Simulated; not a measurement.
# LaGaO3 (R-3c): melt, quench and glass, part 2 of 4

What does a liquid and a glass of the formula of LaGaO3 (R-3c) look like? Random packing, a short run at 3300 K, a quench and a relaxation.

DFT PBE, scalar-relativistic, plane waves, PAW. The steps go on from the part before.

## Step 7: Frames from the trajectory

Positions (Å) and forces (eV/Å):

```xyz
20
Lattice="6.540 0.000 0.000 0.000 6.540 0.000 0.000 0.000 6.540" Properties=species:S:1:pos:R:3:forces:R:3 pbc="T T T" time_fs=96.0 T=3276 dE=3.9215
Ga    4.065    6.816    2.811    0.891   -2.641    3.568
Ga    5.878    4.054    3.438   -1.672   -1.533    0.693
Ga    1.012   -0.005    4.680   -3.861   -1.724    0.003
Ga    2.126    3.106    5.476   -0.522   -0.686   -0.031
La    5.512    2.171    6.386    0.430   -2.553   -0.064
La    2.124    3.916    2.503    5.065   -1.102   -0.998
La    0.918    0.766    1.802   -0.280   -2.291    1.272
La    4.239    5.221    6.430   -0.276    3.640    0.361
O     3.079    1.757    3.420   -0.280   -0.732   -0.158
O     4.437    0.738    1.189    2.359    1.428   -2.160
O     0.203    6.235   -0.197    0.608    0.739   -0.112
O     5.788    0.560    4.044   -0.713    0.644   -0.207
O     3.527    5.276    3.841    0.258    1.316    1.032
O     4.845    3.794    2.010   -0.324   -0.554   -2.591
O     2.444    1.107    4.574    1.034    1.379    1.829
O     0.600    5.274    3.052   -0.765    2.493    1.483
O     0.707    2.611    3.552   -1.491    0.904    1.296
O     1.391    2.578    0.629   -0.506    0.699   -1.945
O     2.633    5.838    1.420   -1.160    0.563   -0.838
O     5.335    3.847    5.224    1.204    0.012   -2.433
20
Lattice="6.540 0.000 0.000 0.000 6.540 0.000 0.000 0.000 6.540" Properties=species:S:1:pos:R:3:forces:R:3 pbc="T T T" time_fs=192.0 T=4148 dE=8.1104
Ga    4.151    7.154    3.408   -2.582   -2.495    1.475
Ga    5.367    3.338    3.596    2.138    1.144   -2.169
Ga    0.578    0.172    5.069    5.551   -2.017   -8.520
Ga    2.266    2.697    4.884    1.036   -0.442    3.697
La    5.559    2.114    6.514   -4.863    2.778    0.585
La    1.873    3.691    2.175   -1.084    1.338   -0.084
La    0.760    0.538    1.994    0.412   -1.203    1.578
La    4.151    5.608    6.832   -2.494   -1.693   -2.325
O     2.437    1.384    3.610    2.398   -1.007   -2.138
O     4.249    0.804    1.685    1.588    0.054   -1.360
O    -0.310    6.454   -0.203   -5.433   -2.232    8.824
O     5.527    1.118    4.408   -0.562    0.553   -1.239
O     3.419    5.039    3.985    0.134    1.497   -0.987
O     3.679    3.506    1.141    2.377    0.046   -0.825
O     2.192    0.575    5.753    2.286    0.920   -0.139
O     0.400    5.287    3.740   -0.121    1.667   -0.781
O     0.695    2.739    3.986   -2.132    0.987    0.554
O     0.990    2.299    0.400    1.731    1.866    0.961
O     1.833    5.622    0.929    0.748   -1.012    1.120
O     4.390    3.624    5.043   -1.127   -0.750    1.771
20
Lattice="6.540 0.000 0.000 0.000 6.540 0.000 0.000 0.000 6.540" Properties=species:S:1:pos:R:3:forces:R:3 pbc="T T T" time_fs=288.0 T=1918 dE=2.8610
Ga    3.909    6.541    3.405    0.541    0.257   -0.001
Ga    5.519    3.151    3.697   -0.315   -1.663   -0.262
Ga    1.057   -0.388    4.946    0.209   -0.630   -0.307
Ga    2.424    2.296    5.285   -1.023   -0.828   -0.623
La    4.966    2.025    6.679    4.197   -0.734    0.913
La    1.648    3.449    2.609    0.749    1.029   -0.664
La    0.714    0.209    1.926   -0.652    0.928   -0.075
La    4.102    5.189    6.594   -0.480    2.394    2.484
O     2.833    1.469    3.390   -1.530    1.088    0.429
O     4.914   -0.230    1.924   -0.199    0.409   -1.475
O    -0.087    6.289   -0.266   -0.677    0.272    1.000
O     5.457    1.170    4.020   -1.018    0.304    0.180
O     2.613    5.221    4.231    1.739    2.141    1.709
O     5.081    3.456    1.950   -1.724   -0.436    0.390
O     2.965    0.899    6.379   -0.133    0.367   -0.416
O     0.284    5.271    3.556   -1.581   -1.731   -0.494
O     0.673    2.351    4.960   -0.207    0.831   -1.681
O     0.569    3.188    0.775    1.074   -1.317    0.185
O     2.286    5.385    1.613    1.441   -0.677   -1.040
O     4.524    3.744    5.069   -0.412   -2.005   -0.253
20
Lattice="6.540 0.000 0.000 0.000 6.540 0.000 0.000 0.000 6.540" Properties=species:S:1:pos:R:3:forces:R:3 pbc="T T T" time_fs=384.0 T=3538 dE=0.4298
Ga    3.915    6.766    3.436    0.401    0.427    0.576
Ga    5.282    2.866    3.853    0.550    2.156   -1.235
Ga    1.315   -0.659    5.267   -2.304   -1.585    0.225
Ga    2.092    2.192    5.611   -1.607   -2.207    1.623
La    4.839    1.537    6.786    1.354    1.423   -0.784
La    1.709    3.589    2.799    0.608   -1.546   -1.180
La    0.607    0.103    1.895    3.234   -0.480    1.428
La    4.102    4.871    6.552    0.426   -0.145    1.111
O     2.640    1.491    3.198   -0.975    0.001    0.039
O     4.894    0.150    1.894   -1.678   -0.975   -0.149
O    -0.278    5.884   -0.100    0.792    0.238   -1.554
O     5.601    1.100    4.338   -2.401   -1.028   -0.608
O     2.681    5.396    3.858   -0.064    0.128    1.183
O     4.383    3.407    1.881    0.723   -0.913   -0.139
O     2.585    0.331    6.058    1.737    2.618   -0.303
O    -0.326    4.682    3.593   -0.228   -0.483   -0.025
O     0.638    2.759    4.922   -1.320    1.507   -2.018
O     0.922    2.049    0.794   -0.180    0.333    1.102
O     2.155    5.079    0.949   -0.473   -1.163    0.421
O     3.703    2.871    5.193    1.407    1.694    0.286
20
Lattice="6.540 0.000 0.000 0.000 6.540 0.000 0.000 0.000 6.540" Properties=species:S:1:pos:R:3:forces:R:3 pbc="T T T" time_fs=480.0 T=4160 dE=2.3694
Ga    3.668    6.863    3.576   -2.068   -1.829   -1.953
Ga    5.256    3.039    3.783    0.872    2.707   -0.730
Ga    0.995   -0.809    5.306   -0.255   -0.181    0.324
Ga    1.615    2.292    5.589   -0.475   -2.321    1.169
La    4.923    1.565    6.752    0.022    1.659   -0.269
La    2.244    3.345    2.665   -0.081   -1.825    0.571
La    0.827   -0.136    2.142   -0.164    1.730   -0.668
La    4.111    4.954    6.498   -0.862    0.405   -0.141
O     2.120    1.313    3.488   -1.147   -0.153    1.097
O     3.774    0.349    1.545    1.178   -2.321    2.815
O    -0.291    6.267    0.049    0.413   -1.312   -0.543
O     5.010    1.308    3.870    2.254   -0.704    2.739
O     2.249    5.424    3.821    0.346   -0.460    1.772
O     4.935    2.836    1.998   -2.174    3.342   -0.631
O     2.578    0.592    6.238   -2.247   -1.020   -2.935
O    -0.851    5.192    4.242   -1.139    0.122   -0.205
O     0.331    3.246    4.577    2.082   -1.170    1.688
O     0.647    2.047    1.318    0.900   -0.475   -1.557
O     1.989    4.483    0.982   -0.197    2.088   -2.820
O     3.152    3.137    5.318    2.743    1.719    0.279
```

## Step 8: The quench, with velocities drawn anew

input.yaml reads:

```yaml
crystal:
  lattice:
    - [6.5403547477, 0.0, 0.0]
    - [0.0, 6.5403547477, 0.0]
    - [0.0, 0.0, 6.5403547477]
  atoms:
    - { symbol: Ga, position: [0.5608623028, 0.0493164533, 0.5467171329] }
    - { symbol: Ga, position: [0.8036334206, 0.4647146129, 0.5783730517] }
    - { symbol: Ga, position: [0.1521193834, 0.8762543407, 0.8112017391] }
    - { symbol: Ga, position: [0.2468739599, 0.3504125239, 0.8544775981] }
    - { symbol: La, position: [0.7526502634, 0.2392420879, 0.032332995] }
    - { symbol: La, position: [0.3430738881, 0.5114623315, 0.4074745393] }
    - { symbol: La, position: [0.1264269806, 0.9791361292, 0.3275708284] }
    - { symbol: La, position: [0.6285992071, 0.7574138282, 0.9934558128] }
    - { symbol: O, position: [0.324189233, 0.2007968685, 0.5333304901] }
    - { symbol: O, position: [0.5769961327, 0.0533742172, 0.2361848924] }
    - { symbol: O, position: [0.9555166504, 0.9582712496, 0.0074929468] }
    - { symbol: O, position: [0.7660100688, 0.1999875042, 0.5916599974] }
    - { symbol: O, position: [0.3437958331, 0.8293624874, 0.584218396] }
    - { symbol: O, position: [0.7544904687, 0.4335823891, 0.3054877514] }
    - { symbol: O, position: [0.394193719, 0.0904516699, 0.9536960799] }
    - { symbol: O, position: [0.8699067184, 0.7938170943, 0.6485143706] }
    - { symbol: O, position: [0.0505455052, 0.496280729, 0.6998675997] }
    - { symbol: O, position: [0.0989484448, 0.3129664241, 0.2015754279] }
    - { symbol: O, position: [0.3040825708, 0.6854868139, 0.1502095068] }
    - { symbol: O, position: [0.4819250977, 0.4797044204, 0.8131091701] }
basis:
  ecutwfc: 420
kpoints:
  mp_grid: { grid: [1, 1, 1] }
hamiltonian:
  xc: pbe
scf:
  occupations: { method: gaussian, width: 0.1 }
  convergence: { dr2_threshold: 1.0e-06 }
output:
  forces: true
  stress: true
  eigenvalues: true
md:
  timestep: 2.0
  n_steps: 240
  ensemble: nvt_langevin
  friction: 0.04
  temperature: 3300
  initial_velocities: maxwell_boltzmann
  seed: 189743
  temperature_schedule: [{ n_steps: 240, end_temperature: 300 }]
```

The run is started by

```bash
$ dft run input.yaml --threads 8 --pin off --max-ram 14336MiB --backend cpu --events-out ev --progress --plain --runs-dir out
```

The program printed, cut to the lines that bear on the results:

```text
Warning: md: disabling space-group detection — thermal motion breaks the input geometry's symmetry, so no spatial operation reduces the k-mesh or symmetrises the density; time reversal is kept, so that k and −k are solved as one point where they differ and the mesh holds both, and exact [...]
Warning: scf.convergence.dr2_threshold = 1e-6 eV is looser than this run's default, which is 1e-7 eV or tighter. The error in the forces grows as the threshold's square root, so leave the key out unless less accurate forces are enough
Warning: output.stress: scf.convergence.dr2_threshold = 1e-6 eV is looser than the 2e-9 eV advised for a printed stress (1e-10 eV for each atom of the cell: 20). What an SCF threshold leaves in a stress goes as its square root, and in the free energy as the threshold itself, and one [...]
Warning: RAYON_NUM_THREADS=8 ignored (pool sized by the plan → 8); use --threads N
[...]
md step     0: t =     0.00 fs  T =  3135.0 K (target 3300.0 K)  F+E_penalty+E_count = -46951.39172951 eV  E_kin = 8.104602 eV  P_inst = 10.8239 GPa  (9 SCF iters)
[...]
md step    10: t =    20.00 fs  T =  3087.3 K (target 3181.2 K)  F+E_penalty+E_count = -46951.34813607 eV  E_kin = 7.981211 eV  P_inst = 9.1120 GPa  (9 SCF iters)
[...]
md step    20: t =    40.00 fs  T =  2770.8 K (target 3056.2 K)  F+E_penalty+E_count = -46952.55046629 eV  E_kin = 7.163119 eV  P_inst = 7.1540 GPa  (9 SCF iters)
[...]
md step    30: t =    60.00 fs  T =  3233.5 K (target 2931.2 K)  F+E_penalty+E_count = -46951.52551397 eV  E_kin = 8.359300 eV  P_inst = 10.5038 GPa  (10 SCF iters)
[...]
md step    38: t =    76.00 fs  T =  2759.5 K (target 2831.2 K)  F+E_penalty+E_count = -46951.48939465 eV  E_kin = 7.133933 eV  P_inst = 8.6863 GPa  (7 SCF iters)
md step    39: t =    78.00 fs  T =  2657.1 K (target 2818.8 K)  F+E_penalty+E_count = -46951.26982610 eV  E_kin = 6.869106 eV  P_inst = 8.7212 GPa  (7 SCF iters)
```

## Step 9: The log goes on: quench, thermostat set-point from 3300 to 300 K

Output, continued, cut to the lines that bear on the results:

```text
md step    40: t =    80.00 fs  T =  2422.6 K (target 2806.2 K)  F+E_penalty+E_count = -46951.26649847 eV  E_kin = 6.263016 eV  P_inst = 8.4717 GPa  (9 SCF iters)
[...]
md step    69: t =   138.00 fs  T =  2312.8 K (target 2443.8 K)  F+E_penalty+E_count = -46953.22322221 eV  E_kin = 5.978977 eV  P_inst = 5.3582 GPa  (7 SCF iters)
[...]
md step   127: t =   254.00 fs  T =  1728.8 K (target 1718.8 K)  F+E_penalty+E_count = -46953.15456042 eV  E_kin = 4.469180 eV  P_inst = 6.2099 GPa  (8 SCF iters)
[...]
md step   154: t =   308.00 fs  T =  1208.7 K (target 1381.3 K)  F+E_penalty+E_count = -46954.33110395 eV  E_kin = 3.124748 eV  P_inst = 5.9011 GPa  (6 SCF iters)
md step   155: t =   310.00 fs  T =  1208.9 K (target 1368.7 K)  F+E_penalty+E_count = -46954.29902080 eV  E_kin = 3.125329 eV  P_inst = 5.8529 GPa  (6 SCF iters)
```

## Step 10: More of the same log: quench, thermostat set-point from 3300 to 300 K

Output, continued, cut to the lines that bear on the results:

```text
md step   156: t =   312.00 fs  T =   942.3 K (target 1356.2 K)  F+E_penalty+E_count = -46954.31695433 eV  E_kin = 2.435907 eV  P_inst = 5.4933 GPa  (6 SCF iters)
[...]
md step   177: t =   354.00 fs  T =   783.8 K (target 1093.7 K)  F+E_penalty+E_count = -46955.50688150 eV  E_kin = 2.026237 eV  P_inst = 6.4340 GPa  (6 SCF iters)
[...]
  atom   7  La     0.60029123     0.67868841     0.41063541
  atom   8  La    -0.72168466     0.59403636    -0.51618296
[...]
--- Stress (GPa, compression-positive) ---
       -2.203962      -3.645914       0.447346
       -3.645910       2.111887       1.632903
        0.447338       1.632891       0.859327
  P = ⅓ Tr σ = 0.2558 GPa (2.558 kbar)
--- Band table (eV) ---
[...]
--- MD trajectory: 240 steps, t = 0.0 → 480.0 fs ---
  final state: T = 430.4 K   F+E_penalty+E_count = -46957.33026019 eV   E_kin = 1.112744 eV
```

Wall time 3.8 min (8 threads of Arm Neoverse V1, shared host); peak memory 0.5 GiB.

## Step 11: What the atoms did

The trajectory, every 10 steps (energies from step 0); msd is the mean square displacement from the start, the centre of mass held:

```tsv
time (fs)	T (K)	potential energy change (meV/atom)	pressure (GPa)	msd O (Å²)	msd Ga (Å²)	msd La (Å²)
0.0	3135	0.0	10.8	0.000	0.000	0.000
20.0	3087	2.2	9.1	0.146	0.027	0.017
40.0	2771	-57.9	7.2	0.243	0.065	0.035
60.0	3234	-6.7	10.5	0.342	0.114	0.055
80.0	2423	6.3	8.5	0.483	0.142	0.070
100.0	1980	-20.3	9.0	0.476	0.153	0.101
120.0	1885	-80.0	6.5	0.449	0.196	0.100
140.0	2370	-88.2	5.5	0.508	0.172	0.097
160.0	2731	-69.4	6.6	0.522	0.112	0.098
180.0	2107	-78.8	7.0	0.573	0.131	0.093
200.0	1943	-73.9	11.8	0.637	0.145	0.087
220.0	1898	-70.3	7.7	0.600	0.170	0.086
240.0	1674	-38.4	6.6	0.540	0.254	0.090
260.0	1708	-113.6	6.1	0.497	0.289	0.094
280.0	1752	-133.9	6.3	0.508	0.264	0.110
300.0	1511	-151.7	7.1	0.450	0.236	0.143
320.0	1497	-174.9	5.3	0.440	0.168	0.154
340.0	1224	-171.2	6.1	0.424	0.114	0.152
360.0	794	-211.8	6.1	0.426	0.128	0.143
380.0	903	-216.8	5.0	0.387	0.138	0.148
400.0	1074	-242.8	5.3	0.361	0.162	0.159
420.0	584	-240.3	4.6	0.331	0.179	0.141
440.0	823	-253.2	4.1	0.312	0.150	0.133
460.0	700	-269.2	3.5	0.331	0.108	0.139
480.0	430	-296.9	0.7	0.349	0.120	0.137
```

time (fs), T (K) and a bar:
```
      0.0       3135 ##############################
     20.0       3087 #############################
     42.0       2674 #########################
     62.0       3130 ##############################
     84.0       2269 ####################
    104.0       1915 ################
    126.0       2079 ##################
    146.0       2543 #######################
    166.0       2424 ######################
    188.0       1904 ################
    208.0       2004 #################
    230.0       2723 #########################
    250.0       1770 ###############
    272.0       1596 #############
    292.0       1772 ###############
    314.0        831 ####
    334.0       1257 #########
    354.0        784 ####
    376.0        996 ######
    396.0       1126 ########
    418.0        695 ###
    438.0        821 ####
    460.0        700 ###
    480.0        430
```

Pair distribution over the second half of the run:

```tsv
r (Å)	g O–O	g Ga–O	g La–O
0.68	0.00	0.00	0.00
0.84	0.00	0.00	0.00
1.00	0.00	0.00	0.00
1.16	0.00	0.00	0.00
1.32	0.00	0.00	0.00
1.48	0.00	0.00	0.00
1.64	0.00	0.35	0.00
1.80	0.00	3.97	0.00
1.96	0.00	5.30	0.20
2.12	0.00	2.10	0.95
2.28	0.08	0.75	2.87
2.44	0.45	0.43	3.49
2.60	1.50	0.49	2.45
2.76	2.12	0.61	1.64
2.92	2.49	0.50	1.28
3.08	2.28	0.54	0.67
```

First peaks of g(r) (not always the tallest), and, where a minimum follows, the mean number of second-named atoms round a first-named one up to the next minimum:

```tsv
pair	peak (Å)	height	minimum (Å)	neighbours
Ga–O	1.88	5.7	2.52	4.4
La–O	2.36	3.6	-	-
```

## Step 12: Positions and forces

Positions (Å) and forces (eV/Å):

```xyz
20
Lattice="6.540 0.000 0.000 0.000 6.540 0.000 0.000 0.000 6.540" Properties=species:S:1:pos:R:3:forces:R:3 pbc="T T T" time_fs=96.0 T=2283 dE=0.0011
Ga    3.772   -0.012    3.610    1.692    2.323   -0.502
Ga    5.104    3.425    3.748    4.486   -1.205   -1.054
Ga    0.898    5.420    5.227    0.289   -1.095   -1.273
Ga    1.558    2.544    5.911   -2.444   -1.771   -2.141
La    4.798    1.520    0.154    0.419    1.912   -0.535
La    2.265    3.263    2.611   -2.456    3.064   -1.182
La    1.032    6.502    1.737   -1.811    1.314    1.725
La    4.142    4.959    6.856    0.515   -0.208    0.345
O     1.755    1.844    3.715   -0.364   -3.966    3.665
O     3.286    0.159    1.665    1.180    0.057    1.656
O     6.237    6.321   -0.200    0.577   -1.301   -0.743
O     5.169    1.443    4.061   -1.375   -1.287    0.565
O     2.013    5.496    3.642    1.305    0.180    1.554
O     4.397    3.104    2.176    0.103    0.426   -3.617
O     2.987    0.419    5.842   -0.827   -0.785   -1.213
O     5.663    5.726    2.984   -1.301   -1.559   -0.324
O     0.254    3.670    4.695    0.806    0.580    0.380
O     0.362    2.339    1.159    1.050   -2.025   -1.382
O     1.789    4.073    0.219    1.905    3.619    0.035
O     4.277    3.381    5.231   -3.748    1.728    4.040
20
Lattice="6.540 0.000 0.000 0.000 6.540 0.000 0.000 0.000 6.540" Properties=species:S:1:pos:R:3:forces:R:3 pbc="T T T" time_fs=192.0 T=1812 dE=-1.9175
Ga    3.840   -0.003    3.546    0.194   -1.211    0.400
Ga    5.238    3.009    3.462    0.516    0.469   -0.595
Ga    0.982    5.746    5.364    0.310    0.482   -0.289
Ga    1.227    2.745    5.392   -0.614   -1.035    4.776
La    4.618    1.626    0.058    0.306   -0.445    0.984
La    2.127    3.179    2.794   -1.171    1.064   -2.227
La    0.974    6.369    1.653   -0.752    2.626    2.246
La    3.952    4.853    6.546    0.483   -0.599    1.446
O     0.829    1.721    3.919   -0.040    0.178   -0.335
O     3.839    0.070    1.816   -0.886    0.556   -1.327
O     5.752    6.253    0.132    1.206   -0.153   -1.393
O     4.886    1.364    4.225   -0.756   -0.725   -0.049
O     2.123    5.537    3.841    0.666    0.043   -0.832
O     4.121    2.963    1.897    0.244   -0.158   -0.446
O     2.578   -0.050    6.134   -0.714    1.707   -0.778
O     5.489    4.755    3.058    0.144    0.532    0.635
O     0.076    4.202    5.593   -0.841   -1.760   -1.804
O     0.649    2.015    0.666    0.464    0.037   -1.030
O     1.594    4.607    0.882    1.907   -2.023    0.594
O     3.100    3.034    5.167   -0.666    0.415    0.025
20
Lattice="6.540 0.000 0.000 0.000 6.540 0.000 0.000 0.000 6.540" Properties=species:S:1:pos:R:3:forces:R:3 pbc="T T T" time_fs=288.0 T=1980 dE=-2.7773
Ga    3.830   -0.189    3.632    0.793    2.241   -0.793
Ga    5.539    3.270    3.378   -0.939   -0.607    0.330
Ga    1.009    5.715    5.269   -1.219   -0.482    1.571
Ga    1.030    2.275    5.869    2.009    1.027   -2.896
La    4.595    1.618   -0.063   -0.107   -2.047    0.287
La    2.272    2.911    2.690    1.311    2.326   -0.233
La    0.978    6.542    1.912   -2.222   -2.681    0.592
La    3.720    4.748    6.496    1.287    1.974   -0.018
O     0.932    1.697    3.665   -1.107   -0.138    2.882
O     3.015    0.756    2.179    2.114   -0.029   -0.348
O     6.206    6.374   -0.027   -0.696   -0.953   -2.124
O     5.029    1.377    4.187   -1.488    0.358   -0.253
O     2.353    5.239    4.007   -1.018   -0.985   -0.641
O     4.523    3.196    1.715    0.304   -0.077    0.347
O     2.412    0.167    5.951    0.862    1.975    0.547
O     5.205    5.303    3.088    0.987   -1.181    0.029
O    -0.336    3.711    5.138    1.189   -0.356    0.226
O     0.522    1.956    0.991    0.075    2.163   -0.172
O     1.760    4.700    0.825   -0.094   -1.852    0.824
O     2.940    2.935    5.549   -2.040   -0.676   -0.159
20
Lattice="6.540 0.000 0.000 0.000 6.540 0.000 0.000 0.000 6.540" Properties=species:S:1:pos:R:3:forces:R:3 pbc="T T T" time_fs=384.0 T=1034 dE=-4.0678
Ga    3.810   -0.032    3.441    2.422   -0.177   -0.035
Ga    5.492    3.364    3.612    1.098    0.885    1.106
Ga    0.907    5.863    5.279   -1.355   -0.277   -0.075
Ga    1.209    2.189    5.634    0.368    0.604    2.267
La    4.561    1.691   -0.125    0.885   -0.666    1.126
La    2.492    3.082    2.832   -0.475   -1.872    1.435
La    1.026    6.468    2.144   -1.956    0.694   -1.596
La    3.717    4.973    6.592    0.542    0.787   -0.015
O     0.879    1.462    3.960    0.520   -0.489    0.151
O     3.460    0.336    1.651   -0.144    0.034    1.334
O     5.820    6.116   -0.384    0.365    0.925    0.722
O     4.497    1.688    3.991   -1.006   -1.686    2.102
O     2.245    5.224    4.084    0.559    0.869   -0.593
O     4.693    2.963    2.119   -0.957    1.374   -4.275
O     2.289    0.300    6.088    0.063   -0.340   -0.544
O     5.365    5.371    3.437   -0.620    0.026   -0.645
O    -0.149    3.738    5.193    0.610   -1.457    0.047
O     0.803    1.880    0.952   -0.467    0.268   -0.894
O     1.857    4.489    1.461    0.057    0.872   -1.606
O     2.879    3.121    5.656   -0.510   -0.373   -0.010
20
Lattice="6.540 0.000 0.000 0.000 6.540 0.000 0.000 0.000 6.540" Properties=species:S:1:pos:R:3:forces:R:3 pbc="T T T" time_fs=480.0 T=430 dE=-5.9385
Ga    3.694    0.034    3.604    0.624   -0.179   -0.559
Ga    5.319    3.461    3.716    0.856    0.359   -0.667
Ga    0.837    5.921    5.227    1.068    0.148   -1.544
Ga    1.454    2.153    5.796   -1.216    0.068    0.863
La    4.509    1.714    0.067    0.363   -0.165    0.551
La    2.334    3.059    3.042   -1.231   -0.106   -0.957
La    0.702    6.458    2.016    0.600    0.679    0.411
La    3.776    5.051    6.881   -0.722    0.594   -0.516
O     0.785    1.210    4.098    0.833   -0.177    0.602
O     3.295    0.613    1.860    0.746    0.077    0.628
O     6.104    6.232   -0.067   -1.454    0.197    0.478
O     4.386    1.753    4.158    0.025    0.358    0.175
O     2.247    5.386    3.988   -0.053    0.173    0.118
O     4.533    3.422    1.858    0.131   -0.296    0.853
O     2.349    0.387    6.071    0.577   -0.052   -0.118
O     5.279    5.487    3.603   -0.294   -0.709   -0.193
O     0.269    3.635    4.899   -0.708    0.492   -0.368
O     0.874    2.193    1.068   -0.393   -0.588   -0.309
O     1.923    4.719    1.443    0.188   -0.702   -0.146
O     2.999    3.267    5.598    0.058   -0.172    0.700
```

[end of part 2 of 4]
